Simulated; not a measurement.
**ZnIr: one candidate structure**

Aim: relax ZnIr from this start, structure listed in a database for this formula (P-6m2, No. 187), and see where it ends.

Computed with an electronic-structure code (DFT r2SCAN, scalar-relativistic, plane waves, PAW, unless a step's input says otherwise).

## 1. The starting structure

It takes space group P-6m2 (No. 187, hexagonal). Conventional cell: a = 2.777 Å, b = 2.777 Å, c = 4.164 Å, α = 90.00°, β = 90.00°, γ = 120.00°. Zn (site symmetry -6m2) has 6 Ir at 2.63 Å and 6 Zn at 2.78 Å as nearest neighbours. Around Ir (site symmetry -6m2) lie 6 Zn at 2.63 Å and 6 Ir at 2.78 Å.

Structure file:

```
Zn Ir
1.0
     2.77718    0.00000    0.00000
    -1.38859    2.40511    0.00000
     0.00000    0.00000    4.16386
Zn Ir
1 1
Direct
  0.66667 0.33333 0.50000
  0.00000 0.00000 0.00000
```

## 2. Probe: one point at the start

input.yaml

```yaml
crystal:
  lattice:
    - [2.7771790596, 0.0, 0.0]
    - [-1.3885895298, 2.4051076165, 0.0]
    - [0.0, 0.0, 4.16386207]
  atoms:
    - { symbol: Zn, position: [0.66666667, 0.33333333, 0.5] }
    - { symbol: Ir, position: [0.0, 0.0, 0.0] }
basis:
  ecutwfc: 500
kpoints:
  mp_grid: { grid: [6, 6, 4] }
hamiltonian:
  xc: r2scan
scf:
  occupations: { method: gaussian, width: 0.1 }
  lower_state_search: "off"
output:
  forces: true
  stress: true
  eigenvalues: true
```

Command:

```
$ dft run input.yaml --threads 1 --pin off --max-ram 2560MiB --backend cpu --events-out ev --progress --plain --runs-dir out
```

Standard output:

```text
[... 37 lines left out ...]
SCF 1 converged in 9 iterations: F = -15274.783721 eV  dr2 = 8.10e-8
SCF converged after 9 iterations
Free energy (F): -15274.783721 eV
Harris-Foulkes:  -15274.783721 eV  (|F-HF|=6.43e-8)
Internal energy: -15274.772021 eV  (E = F + TS)
E sigma→0 (E₀):  -15274.777871 eV
Entropy (-TS):   -0.011701 eV (-5.850 meV/atom)
Fermi energy:    18.447409 eV
--- Per-component energies (eV) ---
  E_band       = -65.213126
  E_kinetic    = 755.550118
  E_local      = -2623.336345  (includes V_loc(G=0)·N_el)
  E_nonlocal   = 689.683126
  E_hartree    = 1061.693547
  E_xc         = -380.481498
  E_vxc        = -388.976472  (∫ρ·V_xc dr)
  E_paw        = -11097.143623  (= ΣΔE_a)
  E_vpaw       = -645.523288  (= ΣTr[D̂ρ^β])
  E_aug_tail   = -0.000089  (compensation charges beyond the density's cutoff)
  E_vtau       = 23.997942  (kinetic-family band-sum trace: ∫τ·v_τ [+ j·A + Jᵃ·Aᵃ] dr)
  E_ewald      = -3680.237745
  E_core_change = -0.499512  (= ΣΔE_core)
  E_smearing   = -0.011701  (= −TS)
  E_closure    = -0.000000  (closes the sum)
  Σ components = -15274.783721   (vs F -15274.783721, Δ=0.00e0)
--- Forces (eV/Å), atoms counted from 1 ---
  atom   1  Zn     0.00000000     0.00000000     0.00000000
  atom   2  Ir     0.00000000    -0.00000000     0.00000000
  max |Σ_I F_I| component: 9.25e-18 eV/Å
--- Stress (GPa, compression-positive) ---
       -0.792756       0.000000       0.000000
        0.000000      -0.792756       0.000000
        0.000000       0.000000      -0.698254
  P = ⅓ Tr σ = -0.7613 GPa (-7.613 kbar)
--- Band table (eV; the first three rows and the last of 21) ---
  k-point 0: bands = ["-75.4627", "-31.6008", "-31.6008", "-31.5321", "7.5884", "10.3500", "11.1363", "11.1363", "11.4837", "11.4837", "13.3562", "15.6954", "15.6954", "17.7995", "18.3008", "18.3008", "24.3671", "33.5793", "35.9748"]
  k-point 1: bands = ["-75.4627", "-31.6008", "-31.6008", "-31.5344", "8.2790", "10.4062", "11.1104", "11.1104", "11.4726", "11.4726", "12.7541", "15.7779", "15.7779", "16.0663", "18.2598", "18.2598", "27.3327", "33.5767", "35.8687"]
  k-point 2: bands = ["-75.4627", "-31.6007", "-31.6007", "-31.5368", "9.8433", "10.0062", "11.0912", "11.0912", "11.4539", "11.4539", "11.5273", "15.0925", "15.8679", "15.8679", "18.2121", "18.2121", "30.5836", "33.5300", "35.4597"]
  k-point 20: bands = ["-75.4208", "-31.9656", "-31.9623", "-31.4523", "10.8205", "11.0427", "11.0593", "11.1170", "11.1284", "14.3765", "14.3846", "14.7197", "15.4476", "17.5962", "19.9054", "23.8998", "24.3398", "24.9494", "25.1057"]
```

It took 2 s on 1 thread of Intel Xeon 6975P-C (Granite Rapids), shared host; peak memory 0.42 GiB.

From the probe: pressure -0.8 GPa, largest force 0.00 eV/Å, gap on this mesh none (metal). By this gap the next run takes a mesh of 24×24×14.

## 3. The relaxation

Changes to input.yaml since step 2:

```diff
@@ -11,3 +11,3 @@
 kpoints:
-  mp_grid: { grid: [6, 6, 4] }
+  mp_grid: { grid: [24, 24, 14] }
 hamiltonian:
@@ -16,3 +16,2 @@
   occupations: { method: gaussian, width: 0.1 }
-  lower_state_search: "off"
 output:
@@ -21 +20,6 @@
   eigenvalues: true
+relax:
+  adjacent_minimum: "off"
+  f_tol: 0.01
+  max_steps: 80
+  cell: { stress_tol: 0.05 }
```

Command:

```
$ dft run input.yaml --threads 1 --pin off --max-ram 2560MiB --backend cpu --events-out ev --progress --plain --runs-dir out
```

Standard output:

```text
Warning: RAYON_NUM_THREADS=1 ignored (pool sized by the plan → 1); use --threads N
Engine: dft, x86_64-unknown-linux-gnu
Pseudopotentials: kind: paw
Pseudopotential: Zn, paw, valence charge 12, recommended cutoff 500 eV (meta_gga), Zn.paw
Pseudopotential: Ir, paw, valence charge 17, recommended cutoff 500 eV (meta_gga), Ir.paw
Functional definition: r2SCAN
  parameter k0 = 0.174
  parameter k1 = 0.065
  parameter a1 = 4.9479
  exchange = r2scan_x(k0 = k0, k1 = k1, a1 = a1)
  correlation = r2scan_c
Crystal: 2 atoms, lattice volume = 27.812 Å³
Basis set: ecut = 500 eV, 699 PW (Γ), exchange–correlation on 96×96×128 points (64 copies of the dense FFT grid, shifted against one another)
Bands: 19, of which v1, the nominal top of the filled ones, is band 15 counted from 1 (14 counted from 0)
Symmetry: 12 space group operations
Space group: P-6m2 (ITA 187), of the structure as read, at distance tolerance 3.0e-5 Å
k-points: 488 of 8064 (time reversal used)
Non-local potential: Zn, projectors of the file, l = 0: 2, l = 1: 2, l = 2: 3, l = 3: 1
Non-local potential: Ir, projectors of the file, l = 0: 3, l = 1: 2, l = 2: 2, l = 3: 1
PAW form: soft (Blöchl's): semilocal exchange-correlation on the pseudo side does not see the compensation charge
PAW frozen core: Zn, regenerated for the run's functional (the file was generated under x = pbe(κ = 0.804, μ = 0.2195149727645171), c = pbe(β = 0.06672455060314922))
PAW frozen core: Ir, regenerated for the run's functional (the file was generated under x = pbe(κ = 0.804, μ = 0.2195149727645171), c = pbe(β = 0.06672455060314922))
PAW one-centre angular grid: Zn, 590 points (default); XC on 261 of its mesh's 2673 points in the sphere
PAW one-centre angular grid: Ir, 590 points (default); XC on 160 Gauss nodes
Initial density: superposition of atomic densities (neutral atoms: chi_scale 0, normalization atom), corrected by the library's trained network
Initial wavefunctions: pseudopotential atomic-orbital guess
Functional: x = r2scan, c = r2scan; τ floored in thin density (d = 2e-4 eV/Å³)
SCF iter   1: F=—  HF=-15274.821455 eV  |F-HF|=—  |Δ(HF+E_count)|=         —  Δρ=2.01e-2  dr2=5.69e-2  dr2_τ=4.26e-2  ethr=1.77e-3  ⟨swp⟩=5.1  Hψ=41307  notcnv=0
preconditioner: auto → none  [metal: Δε(μ)=0.012 eV  Ē_g=12.343 eV  σ=0.100 eV  W_gap=0.07  n_scr=8 (ndim 8)  ℏωp=32.3 eV  f_vac=0.000  D(μ)=0.98/eV (n_scr^D=2)  sad-step TF]
SCF iter   2: F=—  HF=-15274.837592 eV  |F-HF|=—  |Δ(HF+E_count)|=   1.61e-2  Δρ=5.74e-3  dr2=8.38e-3  dr2_τ=5.14e-4  ethr=1.96e-4  ⟨swp⟩=2.0  Hψ=20177  notcnv=0  defer=226
SCF iter   3: F=—  HF=-15274.838347 eV  |F-HF|=—  |Δ(HF+E_count)|=   7.55e-4  Δρ=6.08e-3  dr2=1.16e-2  dr2_τ=1.26e-3  ethr=2.89e-5  ⟨swp⟩=2.0  Hψ=16041  notcnv=0  defer=226
SCF iter   4: F=—  HF=-15274.836442 eV  |F-HF|=—  |Δ(HF+E_count)|=   1.91e-3  Δρ=2.13e-3  dr2=1.45e-3  dr2_τ=2.18e-4  ethr=2.89e-5  ⟨swp⟩=2.2  Hψ=16914  notcnv=0  defer=223
SCF iter   5: F=—  HF=-15274.836184 eV  |F-HF|=—  |Δ(HF+E_count)|=   2.58e-4  Δρ=4.18e-4  dr2=2.45e-5  dr2_τ=1.66e-6  ethr=5.02e-6  ⟨swp⟩=2.2  Hψ=13604  notcnv=0  defer=223
SCF iter   6: F=—  HF=-15274.836209 eV  |F-HF|=—  |Δ(HF+E_count)|=   2.50e-5  Δρ=1.57e-4  dr2=5.27e-6  dr2_τ=2.67e-7  ethr=8.43e-8  ⟨swp⟩=2.0  Hψ=14648  notcnv=0  defer=223
SCF iter   7: F=—  HF=-15274.836215 eV  |F-HF|=—  |Δ(HF+E_count)|=   5.35e-6  Δρ=3.58e-5  dr2=2.08e-7  dr2_τ=1.52e-8  ethr=1.82e-8  ⟨swp⟩=2.0  Hψ=14278  notcnv=0  defer=223
SCF iter   8: F=-15274.836215 eV  HF=-15274.836215 eV  |F-HF|=3.27e-11  |Δ(HF+E_count)|=   5.29e-8  Δρ=4.15e-6  dr2=5.02e-9  dr2_τ=3.77e-10  ethr=3.45e-10  ⟨swp⟩=7.0  Hψ=40644  notcnv=0
SCF 1 converged in 8 iterations: F = -15274.836215 eV  dr2 = 5.02e-9
relax step   1: F+E_penalty+E_count = -15274.83621474 eV  Δ(F+E_penalty+E_count) = +0.000e0 eV  max|allowed force component| = 3.701e-17 eV/Å  Δτ_max = 0.0000 Å  P = -1.213 GPa  Ω = 27.812 Å³  (8 SCF iters, dr2 threshold 1.00e-7 eV, accepted)
Crystal: 2 atoms, lattice volume = 27.593 Å³
Initial density: handed on by an earlier stage of this run
Initial wavefunctions: those handed on with the density
iter 1 solved again at ethr=5.55e-7 eV; its pass at ethr=3.10e-3 eV (dr2=1.61e-4 eV) is discarded
SCF iter   1: F=—  HF=-15274.834515 eV  |F-HF|=—  |Δ(HF+E_count)|=         —  Δρ=7.27e-4  dr2=1.55e-4  dr2_τ=2.33e-3  ethr=5.55e-7  ⟨swp⟩=2.3  Hψ=51151  notcnv=0
preconditioner: auto → none  [metal: Δε(μ)=0.001 eV  Ē_g=12.276 eV  σ=0.100 eV  W_gap=0.01  n_scr=8 (ndim 8)  ℏωp=32.4 eV  f_vac=0.000  D(μ)=0.96/eV (n_scr^D=2)]
SCF iter   2: F=—  HF=-15274.836980 eV  |F-HF|=—  |Δ(HF+E_count)|=   2.47e-3  Δρ=7.95e-4  dr2=3.67e-4  dr2_τ=4.74e-5  ethr=5.34e-7  ⟨swp⟩=2.0  Hψ=16236  notcnv=0  recentre
SCF iter   3: F=—  HF=-15274.836904 eV  |F-HF|=—  |Δ(HF+E_count)|=   7.67e-5  Δρ=1.77e-4  dr2=8.39e-6  dr2_τ=1.11e-6  ethr=5.34e-7  ⟨swp⟩=2.0  Hψ=11559  notcnv=0
SCF iter   4: F=—  HF=-15274.836906 eV  |F-HF|=—  |Δ(HF+E_count)|=   2.37e-6  Δρ=1.64e-4  dr2=5.37e-6  dr2_τ=3.75e-7  ethr=2.89e-8  ⟨swp⟩=2.0  Hψ=14320  notcnv=0
SCF iter   5: F=—  HF=-15274.836907 eV  |F-HF|=—  |Δ(HF+E_count)|=   6.02e-7  Δρ=1.20e-4  dr2=7.13e-6  dr2_τ=4.58e-7  ethr=1.85e-8  ⟨swp⟩=2.3  Hψ=12612  notcnv=0
SCF iter   6: F=-15274.836905 eV  HF=-15274.836905 eV  |F-HF|=2.11e-8  |Δ(HF+E_count)|=   1.37e-6  Δρ=1.09e-5  dr2=3.61e-8  dr2_τ=1.27e-9  ethr=6.90e-10  ⟨swp⟩=4.0  Hψ=39463  notcnv=0
SCF 2 converged in 6 iterations: F = -15274.836905 eV  dr2 = 3.61e-8
relax step   2: F+E_penalty+E_count = -15274.83690513 eV  Δ(F+E_penalty+E_count) = -6.904e-4 eV  max|allowed force component| = 5.551e-17 eV/Å  Δτ_max = 0.0000 Å  P = +0.635 GPa  Ω = 27.593 Å³  energy of the carried Pulay correction = +1.227e-4 eV  (6 SCF iters, dr2 threshold 2.00e-7 eV, accepted)
Crystal: 2 atoms, lattice volume = 27.665 Å³
iter 1 solved again at ethr=7.03e-8 eV; its pass at ethr=3.10e-3 eV (dr2=2.04e-5 eV) is discarded
SCF iter   1: F=—  HF=-15274.836757 eV  |F-HF|=—  |Δ(HF+E_count)|=         —  Δρ=2.40e-4  dr2=1.86e-5  dr2_τ=2.64e-4  ethr=7.03e-8  ⟨swp⟩=2.3  Hψ=50138  notcnv=0
preconditioner: auto → none  [metal: Δε(μ)=0.005 eV  Ē_g=12.254 eV  σ=0.100 eV  W_gap=0.03  n_scr=8 (ndim 8)  ℏωp=32.4 eV  f_vac=0.000  D(μ)=0.96/eV (n_scr^D=2)]
SCF iter   2: F=—  HF=-15274.837048 eV  |F-HF|=—  |Δ(HF+E_count)|=   2.91e-4  Δρ=2.80e-4  dr2=4.28e-5  dr2_τ=6.06e-6  ethr=6.41e-8  ⟨swp⟩=2.0  Hψ=16315  notcnv=0
SCF iter   3: F=—  HF=-15274.837040 eV  |F-HF|=—  |Δ(HF+E_count)|=   8.79e-6  Δρ=7.44e-5  dr2=1.44e-6  dr2_τ=1.35e-7  ethr=6.41e-8  ⟨swp⟩=2.0  Hψ=11428  notcnv=0
SCF iter   4: F=-15274.837040 eV  HF=-15274.837040 eV  |F-HF|=5.89e-9  |Δ(HF+E_count)|=   1.31e-7  Δρ=3.72e-5  dr2=1.67e-7  dr2_τ=1.93e-8  ethr=6.90e-10  ⟨swp⟩=3.7  Hψ=40759  notcnv=0
SCF 3 converged in 4 iterations: F = -15274.837040 eV  dr2 = 1.67e-7
relax step   3: F+E_penalty+E_count = -15274.83703953 eV  Δ(F+E_penalty+E_count) = -1.344e-4 eV  max|allowed force component| = 2.082e-16 eV/Å  Δτ_max = 0.0000 Å  P = +0.025 GPa  Ω = 27.665 Å³  energy of the carried Pulay correction = +8.026e-5 eV  (4 SCF iters, dr2 threshold 2.00e-7 eV, accepted)
Crystal: 2 atoms, lattice volume = 27.670 Å³
iter 1 solved again at ethr=1.46e-9 eV; its pass at ethr=3.10e-3 eV (dr2=4.25e-7 eV) is discarded
SCF iter   1: F=—  HF=-15274.837035 eV  |F-HF|=—  |Δ(HF+E_count)|=         —  Δρ=7.13e-5  dr2=4.39e-7  dr2_τ=9.99e-6  ethr=1.46e-9  ⟨swp⟩=3.1  Hψ=55512  notcnv=0
preconditioner: auto → none  [metal: Δε(μ)=0.007 eV  Ē_g=12.252 eV  σ=0.100 eV  W_gap=0.04  n_scr=8 (ndim 8)  ℏωp=32.3 eV  f_vac=0.000  D(μ)=0.96/eV (n_scr^D=2)]
SCF iter   2: F=—  HF=-15274.837043 eV  |F-HF|=—  |Δ(HF+E_count)|=   8.04e-6  Δρ=3.66e-5  dr2=1.20e-7  dr2_τ=2.87e-8  ethr=1.46e-9  ⟨swp⟩=2.0  Hψ=16417  notcnv=0
SCF iter   3: F=—  HF=-15274.837043 eV  |F-HF|=—  |Δ(HF+E_count)|=   4.02e-8  Δρ=1.96e-5  dr2=3.45e-8  dr2_τ=5.23e-9  ethr=4.12e-10  ⟨swp⟩=2.0  Hψ=14226  notcnv=0
SCF iter   4: F=—  HF=-15274.837043 eV  |F-HF|=—  |Δ(HF+E_count)|=   2.79e-8  Δρ=1.11e-5  dr2=3.72e-8  dr2_τ=5.45e-9  ethr=5.93e-11  ⟨swp⟩=4.6  Hψ=33822  notcnv=0
SCF iter   5: F=-15274.837043 eV  HF=-15274.837043 eV  |F-HF|=1.26e-9  |Δ(HF+E_count)|=   2.28e-9  Δρ=3.92e-6  dr2=2.15e-9  dr2_τ=2.48e-10  ethr=5.93e-11  ⟨swp⟩=3.0  Hψ=35197  notcnv=0
SCF 4 converged in 5 iterations: F = -15274.837043 eV  dr2 = 2.15e-9
relax step   4: F+E_penalty+E_count = -15274.83704338 eV  Δ(F+E_penalty+E_count) = -3.850e-6 eV  max|allowed force component| = 1.064e-16 eV/Å  Δτ_max = 0.0000 Å  P = -0.007 GPa  Ω = 27.670 Å³  energy of the carried Pulay correction = +7.721e-5 eV  (5 SCF iters, dr2 threshold 1.72e-8 eV, accepted)
Initial wavefunctions: pseudopotential atomic-orbital guess (no wavefunctions were taken with the density)
iter 1 solved again at ethr=5.94e-8 eV; its pass at ethr=3.10e-3 eV (dr2=1.72e-5 eV) is discarded
SCF iter   1: F=—  HF=-15274.836970 eV  |F-HF|=—  |Δ(HF+E_count)|=         —  Δρ=1.65e-5  dr2=1.43e-8  dr2_τ=9.35e-8  ethr=5.94e-8  ⟨swp⟩=3.0  Hψ=68074  notcnv=0
preconditioner: auto → none  [metal: Δε(μ)=0.008 eV  Ē_g=12.252 eV  σ=0.100 eV  W_gap=0.04  n_scr=8 (ndim 8)  ℏωp=32.3 eV  f_vac=0.000  D(μ)=0.96/eV (n_scr^D=2)]
SCF iter   2: F=—  HF=-15274.836968 eV  |F-HF|=—  |Δ(HF+E_count)|=   2.27e-6  Δρ=8.20e-6  dr2=4.92e-9  dr2_τ=2.62e-9  ethr=4.94e-11  ⟨swp⟩=2.3  Hψ=16694  notcnv=0
SCF iter   3: F=—  HF=-15274.836968 eV  |F-HF|=—  |Δ(HF+E_count)|=   6.06e-9  Δρ=6.01e-6  dr2=1.80e-8  dr2_τ=1.74e-9  ethr=1.70e-11  ⟨swp⟩=2.3  Hψ=14744  notcnv=0  recentre
SCF iter   4: F=—  HF=-15274.836968 eV  |F-HF|=—  |Δ(HF+E_count)|=   3.47e-9  Δρ=6.63e-7  dr2=4.36e-11  dr2_τ=2.06e-11  ethr=1.70e-11  ⟨swp⟩=2.6  Hψ=15073  notcnv=0
SCF iter   5: F=-15274.836968 eV  HF=-15274.836968 eV  |F-HF|=7.28e-12  |Δ(HF+E_count)|=  3.09e-11  Δρ=3.81e-7  dr2=1.01e-11  dr2_τ=5.76e-12  ethr=1.00e-12  ⟨swp⟩=6.0  Hψ=42991  notcnv=0
SCF 5 converged in 5 iterations: F = -15274.836968 eV  dr2 = 1.01e-11
relax step   5: F+E_penalty+E_count = -15274.83696761 eV  Δ(F+E_penalty+E_count) = +7.577e-5 eV  max|allowed force component| = 1.110e-16 eV/Å  Δτ_max = 0.0000 Å  P = -0.010 GPa  Ω = 27.670 Å³  stress off target by 3.54e-2 GPa  SCF on the basis re-selected at this cell (its energy is not comparable with the rows above)  (5 SCF iters)
basis re-selected at this cell: Δ(F+E_penalty+E_count) = +7.577e-5 eV, ΔP = -0.003 GPa vs the last step (what re-selecting the basis moved, of the pressure what is left beyond the Pulay correction that the steps carried, after the strain that the cell walked since its last selection, with what the two solves' SCF thresholds leave and, on support functions, any second-order correction that the steps lacked; it is no measure of the basis error at this ecutwfc). This SCF's stress stands 3.54e-2 GPa from its target on what of the cell is left free (relax.cell.stress_tol is 5.00e-2 GPa) and its largest allowed force component is 1.11e-16 eV/Å (relax.f_tol is 1.00e-2 eV/Å): within both
SCF converged after 5 iterations
Free energy (F): -15274.836968 eV
Harris-Foulkes:  -15274.836968 eV  (|F-HF|=7.28e-12)
Internal energy: -15274.832172 eV  (E = F + TS)
E sigma→0 (E₀):  -15274.834570 eV
Entropy (-TS):   -0.004795 eV (-2.398 meV/atom)
Fermi energy:    18.565494 eV
--- Per-component energies (eV) ---
  E_band       = -62.037295
  E_kinetic    = 755.841515
  E_local      = -2614.195185  (includes V_loc(G=0)·N_el)
  E_nonlocal   = 689.586767
  E_hartree    = 1058.642992
  E_xc         = -380.641173
  E_vxc        = -389.206647  (∫ρ·V_xc dr)
  E_paw        = -11097.054144  (= ΣΔE_a)
  E_vpaw       = -645.360309  (= ΣTr[D̂ρ^β])
  E_aug_tail   = -0.000083  (compensation charges beyond the density's cutoff)
  E_vtau       = 24.010662  (kinetic-family band-sum trace: ∫τ·v_τ [+ j·A + Jᵃ·Aᵃ] dr)
  E_ewald      = -3686.513351
  E_core_change = -0.499512  (= ΣΔE_core)
  E_smearing   = -0.004795  (= −TS)
  E_closure    = 0.000000  (closes the sum)
  Σ components = -15274.836968   (vs F -15274.836968, Δ=0.00e0)
--- Forces (eV/Å), atoms counted from 1 ---
  atom   1  Zn    -0.00000000     0.00000000     0.00000000
  atom   2  Ir     0.00000000    -0.00000000     0.00000000
  max |Σ_I F_I| component: 9.25e-17 eV/Å
--- Stress (GPa, compression-positive) ---
        0.003385       0.000000       0.000000
        0.000000       0.003385      -0.000000
        0.000000      -0.000000      -0.035418
  P = ⅓ Tr σ = -0.0095 GPa (-0.095 kbar)
--- Band table (eV; the first three rows and the last of 488) ---
  k-point 0: bands = ["-75.3025", "-31.4284", "-31.4151", "-31.4151", "7.6611", "10.4155", "11.1904", "11.1904", "11.5432", "11.5432", "13.4903", "15.8753", "15.8753", "17.9391", "18.4310", "18.4310", "24.5810", "33.7396", "36.0593"]
  k-point 1: bands = ["-75.3025", "-31.4286", "-31.4151", "-31.4151", "7.7199", "10.4226", "11.1874", "11.1874", "11.5425", "11.5425", "13.4456", "15.8833", "15.8833", "17.7077", "18.4270", "18.4270", "24.9101", "33.7373", "36.0729"]
  k-point 2: bands = ["-75.3025", "-31.4293", "-31.4150", "-31.4150", "7.8948", "10.4417", "11.1794", "11.1794", "11.5402", "11.5402", "13.3051", "15.9063", "15.9063", "17.1465", "18.4158", "18.4158", "25.7688", "33.7334", "36.0831"]
  k-point 487: bands = ["-75.2604", "-31.7820", "-31.7786", "-31.3484", "10.8771", "11.1040", "11.1271", "11.1721", "11.1813", "14.4665", "14.4714", "14.8844", "15.6259", "17.7072", "19.9723", "24.0356", "24.5098", "25.1135", "25.2824"]
--- Relaxed structure (4 steps of the walk, 4 accepted, 1 SCFs on fresh bases) ---
  F+E_penalty+E_count = -15274.83696761 eV   max|allowed force component| = 1.110e-16 eV/Å   (the final SCF, on the basis selected at the relaxed cell)
  cell:  # Å, volume = 27.6695 Å³
    - [2.7758746494661635, 3.766097073443863e-33, 0.0]
    - [-1.3879373247330817, 2.403977964158921, 0.0]
    - [0.0, 0.0, 4.146404606538159]
  atoms:
    - { symbol: Zn, position: [0.6666666666666666, 0.3333333333333333, 0.49999999999999994] }
    - { symbol: Ir, position: [1.8503717008154222e-17, -1.8503717008154225e-17, 0.0] }
```

Run time: 1.9 min. Hardware: 1 thread of Intel Xeon 6975P-C (Granite Rapids), shared host; peak memory 0.77 GiB.

The steps of the relaxation:

```
step  energy from step 1 (eV/cell)  largest force component (eV/Å)  pressure (GPa)  volume (Å³)
   1                        0.0000                          0.0000           -1.21        27.81
   2                       -0.0007                          0.0000            0.64        27.59
   3                       -0.0008                          0.0000            0.03        27.67
   4                       -0.0008                          0.0000           -0.01        27.67
   5                       -0.0008                          0.0000           -0.01        27.67
```

Step 1 is the start. Step 5 repeats the geometry before it on a plane-wave basis chosen anew for that cell, so its energy need not be comparable with the rows above.

|  | before | after | change |
| --- | --- | --- | --- |
| a (Å) | 2.777 | 2.776 | 0.0 % |
| b (Å) | 2.777 | 2.776 | 0.0 % |
| c (Å) | 4.164 | 4.146 | -0.4 % |
| volume (Å³/atom) | 13.91 | 13.83 | -0.5 % |
| shortest distance (Å) | 2.628 | 2.620 | -0.3 % |
| space group (0.01 Å) | P-6m2 | P-6m2 | same |

Forces and stress were held to the start's 12 operations: a distortion of lower symmetry was not tested.

[end of part 1 of 2]
